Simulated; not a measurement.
# Li2BiO3: a listed cell, distorted in several ways

A set of self-consistent runs on Li2BiO3 under distortions that keep the symmetry, other functionals, to map its energy surface near the listed cell.

Computed with an electronic-structure code (DFT PBEsol, scalar-relativistic, plane waves, PAW, unless a step's input says otherwise).

1 further run of the same task is left out (it didn't finish).

### Step 1. The system as given

It takes space group Cmmm (No. 65, orthorhombic). The conventional cell has a = 4.387 Å, b = 9.740 Å, c = 3.429 Å, α = 90.00°, β = 90.00°, γ = 90.00°. Li (site symmetry m2m) has 5 O at 1.91 to 2.29 Å as nearest neighbours. Around Bi (site symmetry mmm) lie 6 O at 2.19 to 2.24 Å. O (site symmetry m2m) is surrounded by 3 Li at 1.91 to 2.20 Å and 2 Bi at 2.24 Å. Around O (site symmetry mmm) lie 2 Bi at 2.19 Å and 4 Li at 2.29 Å.

Structure file:

```
CELL_PARAMETERS angstrom
2.19361 -4.87003 0.00000
2.19361 4.87003 0.00000
0.00000 0.00000 3.42873
ATOMIC_POSITIONS crystal
Li 0.65626 0.34374 0.50000
Li 0.34374 0.65626 0.50000
Bi 0.00000 0.00000 0.00000
O 0.14783 0.85217 0.50000
O 0.85217 0.14783 0.50000
O 0.50000 0.50000 0.00000
```

The structure comes from the Materials Project (structure only).

### Step 2. Reference: the cell as listed

The input, input.yaml:

```yaml
crystal:
  lattice:
    - [2.19361306, -4.87003245, 0.0]
    - [2.19361306, 4.87003245, 0.0]
    - [0.0, 0.0, 3.42873088]
  atoms:
    - { symbol: Li, position: [0.65626231, 0.34373769, 0.5] }
    - { symbol: Li, position: [0.34373769, 0.65626231, 0.5] }
    - { symbol: Bi, position: [0.0, 0.0, 0.0] }
    - { symbol: O, position: [0.14783368, 0.85216632, 0.5] }
    - { symbol: O, position: [0.85216632, 0.14783368, 0.5] }
    - { symbol: O, position: [0.5, 0.5, 0.0] }
basis:
  ecutwfc: 420
kpoints:
  mp_grid: { grid: [10, 10, 10] }
hamiltonian:
  xc: pbesol
scf:
  occupations: { method: gaussian, width: 0.1 }
output:
  forces: true
  stress: true
  eigenvalues: true
  populations: true
  write_density: true
  write_potential: true
  elf: true
  volumetric_format: npy
```

Started as:

```sh
> dft run input.yaml --threads 1 --pin off --max-ram 1331MiB --backend cpu --events-out ev --progress --plain --runs-dir out
```

Standard output, shortened:

```text
Warning: RAYON_NUM_THREADS=1 ignored (pool sized by the plan → 1); use --threads N
[...]
Pseudopotentials: kind: paw
Pseudopotential: Li, paw, valence charge 3, recommended cutoff 420 eV (normal), Li.paw
Pseudopotential: Bi, paw, valence charge 15, recommended cutoff 420 eV (normal), Bi.paw
Pseudopotential: O, paw, valence charge 6, recommended cutoff 420 eV (normal), O.paw
Functional definition: PBEsol
[...]
Crystal: 6 atoms, lattice volume = 73.258 Å³
Basis set: ecut = 420 eV, 1437 PW (Γ), exchange–correlation on 72×72×48 points (8 copies of the dense FFT grid, shifted against one another)
Bands: 26, of which v1, the nominal top of the filled ones, is band 20 counted from 1 (19 counted from 0)
Symmetry: 8 space group operations
Space group: Cmmm (ITA 65), of the structure as read, at distance tolerance 4.2e-5 Å
k-points: 186 of 1000
[...]
SCF iter   1: F=—  HF=-14332.087604 eV  |F-HF|=—  |Δ(HF+E_count)|=         —  Δρ=1.37e-2  dr2=1.16e-1  ethr=1.77e-3  ⟨swp⟩=5.9  Hψ=23317  notcnv=0  defer=3
[...]
SCF iter   7: F=-14332.056466 eV  HF=-14332.056466 eV  |F-HF|=8.48e-9  |Δ(HF+E_count)|=   9.10e-8  Δρ=4.85e-6  dr2=1.29e-8  ethr=2.56e-10  ⟨swp⟩=13.0  Hψ=35359  notcnv=0
[...]
SCF converged after 7 iterations
Free energy (F): -14332.056466 eV
[...]
E sigma→0 (E₀):  -14332.053152 eV
Entropy (-TS):   -0.006626 eV (-1.104 meV/atom)
Fermi energy:    7.372149 eV
[...]
--- Forces (eV/Å), atoms counted from 1 ---
  atom   1  Li     0.00000000     0.01297139     0.00000000
  atom   2  Li     0.00000000    -0.01297139     0.00000000
  atom   3  Bi     0.00000000     0.00000000     0.00000000
  atom   4  O      0.00000000     0.00454350     0.00000000
  atom   5  O      0.00000000    -0.00454350     0.00000000
  atom   6  O     -0.00000000     0.00000000     0.00000000
[...]
--- Stress (GPa, compression-positive) ---
       -0.489955       0.000000       0.000000
        0.000000       0.239174       0.000000
        0.000000       0.000000      -0.276660
  P = ⅓ Tr σ = -0.1758 GPa (-1.758 kbar)
--- Band table (eV; the first three rows and the last of 186) ---
  k-point 0: bands = ["-36.5376", "-36.5161", "-15.7833", "-15.3757", "-15.3191", "-15.3123", "-15.2368", "-11.7251", "-9.9642", "-9.3399", "-1.1173", "0.8111", "2.9216", "3.7160", "3.9133", "5.0484", "5.1836", "5.1880", "5.1933", "5.3331", "11.4255", "12.5737", "14.4053", "14.7635", [...]
--- Löwdin populations: 6 sites ---
  site symbol       q [e]
     0     Li      2.2754
     1     Li      2.2754
     2     Bi     13.3929
     3      O      6.9234
     4      O      6.9234
     5      O      6.9221
  spilling = 0.007367 (of n_electrons = 39.000000)
```

It took 29 s on 1 thread of an x86-64 CPU, shared host; peak memory 0.57 GiB.

By site:

| atom | Löwdin electrons |
| --- | --- |
| Li1 | 2.28 |
| Li2 | 2.28 |
| Bi3 | 13.39 |
| O4 | 6.92 |
| O5 | 6.92 |
| O6 | 6.92 |

The Löwdin counts miss 0.29 of the 39 electrons, which the atomic orbitals do not span, so they are no charges.

The maps below are laid out on this run's own conventional cell (a, b, c = 4.387, 9.740, 3.429 Å).

Density in a lattice plane of the grid's cell (edges 9.74 and 3.43 Å, at 0.000 of the third edge), which holds Li and Bi and O.

Ten even steps from '0' (0.02 e/Å³) to '9' (8.26 e/Å³):
```
641000000002520000000014
110000000000000000000001
001331002100000120013310
002782019500000591028720
001331002100000120013310
110000000000000000000001
641000000002520000000014
972000000005950000000027
```
Columns run along the first of these edges and rows up along the second, over one cell in 24 and 8 even steps from the bottom left corner. Atoms in the plane (fractional): Li at (0.34, 0.50), Li at (0.66, 0.50), Bi at (0.00, 0.00), O at (0.85, 0.50), O at (0.15, 0.50), O at (0.50, 0.00).

ELF in the same plane.

Values, 6 rows by 12 columns:
```
0.25 0.32 0.29 0.12 0.02 0.71 0.85 0.71 0.02 0.12 0.29 0.32
0.23 0.55 0.79 0.41 0.33 0.05 0.54 0.05 0.33 0.41 0.79 0.55
0.08 0.80 0.45 0.45 0.98 0.09 0.04 0.09 0.98 0.45 0.45 0.80
0.23 0.55 0.79 0.41 0.33 0.05 0.54 0.05 0.33 0.41 0.79 0.55
0.25 0.32 0.29 0.12 0.02 0.71 0.85 0.71 0.02 0.12 0.29 0.32
0.53 0.42 0.09 0.01 0.13 0.81 0.25 0.81 0.13 0.01 0.09 0.42
```
Columns run along the first of these edges and rows up along the second, over one cell in 12 and 6 even steps from the bottom left corner. Atoms in the plane (fractional): Li at (0.34, 0.50), Li at (0.66, 0.50), Bi at (0.00, 0.00), O at (0.85, 0.50), O at (0.15, 0.50), O at (0.50, 0.00).

Both are smooth fields of the valence electrons: close to the nuclei they are not physical.

Outside the cores ELF peaks at 0.87 on the O–Li line, 0.7 Å from O; 0.85 in the shell around O, 0.7 Å from O.

### Step 3. A distortion that keeps the symmetry

Against the listed cell: strain xx, yy, zz, yz, xz, xy = -2.6, +3.4, -2.6, +0.0, +0.0, +0.0 %; atoms moved by 0.15 Å root mean square, at most 0.25 Å.

The input, input.yaml:

```yaml
crystal:
  lattice:
    - [2.1376320547, -5.0366849604, 0.0]
    - [2.1376320547, 5.0366849604, 0.0]
    - [0.0, 0.0, 3.3394467279]
  atoms:
    - { symbol: Li, position: [0.6816483921, 0.3183516079, 0.5] }
    - { symbol: Li, position: [0.3183516079, 0.6816483921, 0.5] }
    - { symbol: Bi, position: [0.0, 0.0, 0.0] }
    - { symbol: O, position: [0.1396449499, 0.8603550501, 0.5] }
    - { symbol: O, position: [0.8603550501, 0.1396449499, 0.5] }
    - { symbol: O, position: [0.5, 0.5, 0.0] }
basis:
  ecutwfc: 420
kpoints:
  mp_grid: { grid: [10, 10, 10] }
hamiltonian:
  xc: pbesol
scf:
  occupations: { method: gaussian, width: 0.1 }
output:
  forces: true
  stress: true
  eigenvalues: true
  populations: true
```

Started as:

```sh
> dft run input.yaml --threads 1 --pin off --max-ram 1331MiB --backend cpu --events-out ev --progress --plain --runs-dir out
```

Standard output, shortened:

```text
Warning: RAYON_NUM_THREADS=1 ignored (pool sized by the plan → 1); use --threads N
[...]
Pseudopotentials: kind: paw
Pseudopotential: Li, paw, valence charge 3, recommended cutoff 420 eV (normal), Li.paw
Pseudopotential: Bi, paw, valence charge 15, recommended cutoff 420 eV (normal), Bi.paw
Pseudopotential: O, paw, valence charge 6, recommended cutoff 420 eV (normal), O.paw
Functional definition: PBEsol
[...]
Crystal: 6 atoms, lattice volume = 71.909 Å³
Basis set: ecut = 420 eV, 1401 PW (Γ), exchange–correlation on 80×80×48 points (8 copies of the dense FFT grid, shifted against one another)
Bands: 26, of which v1, the nominal top of the filled ones, is band 20 counted from 1 (19 counted from 0)
Symmetry: 8 space group operations
Space group: Cmmm (ITA 65), of the structure as read, at distance tolerance 4.2e-5 Å
k-points: 186 of 1000
[...]
E sigma→0 (E₀):  -14331.685982 eV
Entropy (-TS):   -0.004235 eV (-0.706 meV/atom)
Fermi energy:    7.994607 eV
[...]
--- Forces (eV/Å), atoms counted from 1 ---
  atom   1  Li     0.00000000     1.07086171     0.00000000
  atom   2  Li     0.00000000    -1.07086171     0.00000000
  atom   3  Bi     0.00000000     0.00000000     0.00000000
  atom   4  O      0.00000000    -1.14372414     0.00000000
  atom   5  O      0.00000000     1.14372414     0.00000000
  atom   6  O     -0.00000000     0.00000000     0.00000000
[...]
--- Stress (GPa, compression-positive) ---
        2.657923       0.000000       0.000000
        0.000000       8.032463       0.000000
        0.000000       0.000000      11.030825
  P = ⅓ Tr σ = 7.2404 GPa (72.404 kbar)
--- Band table (eV; the first three rows and the last of 186) ---
[... band rows left out ...]
[...]
--- Löwdin populations: 6 sites ---
  site symbol       q [e]
     0     Li      2.2724
     1     Li      2.2724
     2     Bi     13.3227
     3      O      6.9692
     4      O      6.9692
     5      O      6.8932
  spilling = 0.007719 (of n_electrons = 39.000000)
```

It took 25 s on 1 thread of an x86-64 CPU, shared host; peak memory 0.57 GiB.

Site by site:

| atom | Löwdin electrons |
| --- | --- |
| Li1 | 2.27 |
| Li2 | 2.27 |
| Bi3 | 13.32 |
| O4 | 6.97 |
| O5 | 6.97 |
| O6 | 6.89 |

The Löwdin counts miss 0.30 of the 39 electrons, which the atomic orbitals do not span, so they are no charges.

### Step 4. Functional and cell changed: r2SCAN

The change: strain xx, yy, zz, yz, xz, xy = +2.7, -1.0, +0.3, +0.0, +0.0, +0.0 %; atoms moved by 0.15 Å root mean square, at most 0.21 Å.

The input, input.yaml:

```yaml
crystal:
  lattice:
    - [2.2523141455, -4.8233288388, 0.0]
    - [2.2523141455, 4.8233288388, 0.0]
    - [0.0, 0.0, 3.439394233]
  atoms:
    - { symbol: Li, position: [0.6352085311, 0.3647914689, 0.5] }
    - { symbol: Li, position: [0.3647914689, 0.6352085311, 0.5] }
    - { symbol: Bi, position: [0.0, 0.0, 0.0] }
    - { symbol: O, position: [0.1642119234, 0.8357880766, 0.5] }
    - { symbol: O, position: [0.8357880766, 0.1642119234, 0.5] }
    - { symbol: O, position: [0.5, 0.5, 0.0] }
basis:
  ecutwfc: 500
kpoints:
  mp_grid: { grid: [10, 10, 10] }
hamiltonian:
  xc: r2scan
scf:
  occupations: { method: gaussian, width: 0.1 }
output:
  forces: true
  stress: true
  eigenvalues: true
  populations: true
```

Started as:

```sh
> dft run input.yaml --threads 1 --pin off --max-ram 1331MiB --backend cpu --events-out ev --progress --plain --runs-dir out
```

Standard output, shortened:

```text
Warning: RAYON_NUM_THREADS=1 ignored (pool sized by the plan → 1); use --threads N
[...]
Pseudopotentials: kind: paw
Pseudopotential: Li, paw, valence charge 3, recommended cutoff 500 eV (meta_gga), Li.paw
Pseudopotential: Bi, paw, valence charge 15, recommended cutoff 500 eV (meta_gga), Bi.paw
Pseudopotential: O, paw, valence charge 6, recommended cutoff 500 eV (meta_gga), O.paw
Functional definition: r2SCAN
[...]
Crystal: 6 atoms, lattice volume = 74.729 Å³
Basis set: ecut = 500 eV, 1921 PW (Γ), exchange–correlation on 160×160×108 points (64 copies of the dense FFT grid, shifted against one another)
Bands: 26, of which v1, the nominal top of the filled ones, is band 20 counted from 1 (19 counted from 0)
Symmetry: 8 space group operations
Space group: Cmmm (ITA 65), of the structure as read, at distance tolerance 4.2e-5 Å
k-points: 186 of 1000
[...]
E sigma→0 (E₀):  -14528.243553 eV
Entropy (-TS):   -0.008182 eV (-1.364 meV/atom)
Fermi energy:    6.555498 eV
[...]
--- Forces (eV/Å), atoms counted from 1 ---
  atom   1  Li     0.00000000    -0.86842336     0.00000000
  atom   2  Li     0.00000000     0.86842336     0.00000000
  atom   3  Bi     0.00000000     0.00000000     0.00000000
  atom   4  O      0.00000000     2.08937303     0.00000000
  atom   5  O      0.00000000    -2.08937303     0.00000000
  atom   6  O      0.00000000     0.00000000     0.00000000
[...]
--- Stress (GPa, compression-positive) ---
       -1.592538       0.000000       0.000000
        0.000000      -9.308413       0.000000
        0.000000       0.000000      -8.425113
  P = ⅓ Tr σ = -6.4420 GPa (-64.420 kbar)
--- Band table (eV; the first three rows and the last of 186) ---
[... band rows left out ...]
[...]
--- Löwdin populations: 6 sites ---
  site symbol       q [e]
     0     Li      2.2625
     1     Li      2.2625
     2     Bi     13.4010
     3      O      6.9074
     4      O      6.9074
     5      O      6.9927
  spilling = 0.006829 (of n_electrons = 39.000000)
```

It took 56 s on 1 thread of an x86-64 CPU, shared host; peak memory 0.81 GiB.

Per atom:

| atom | Löwdin electrons |
| --- | --- |
| Li1 | 2.26 |
| Li2 | 2.26 |
| Bi3 | 13.40 |
| O4 | 6.91 |
| O5 | 6.91 |
| O6 | 6.99 |

The Löwdin counts miss 0.27 of the 39 electrons, which the atomic orbitals do not span, so they are no charges.

(Continued in part 2 of 2.)
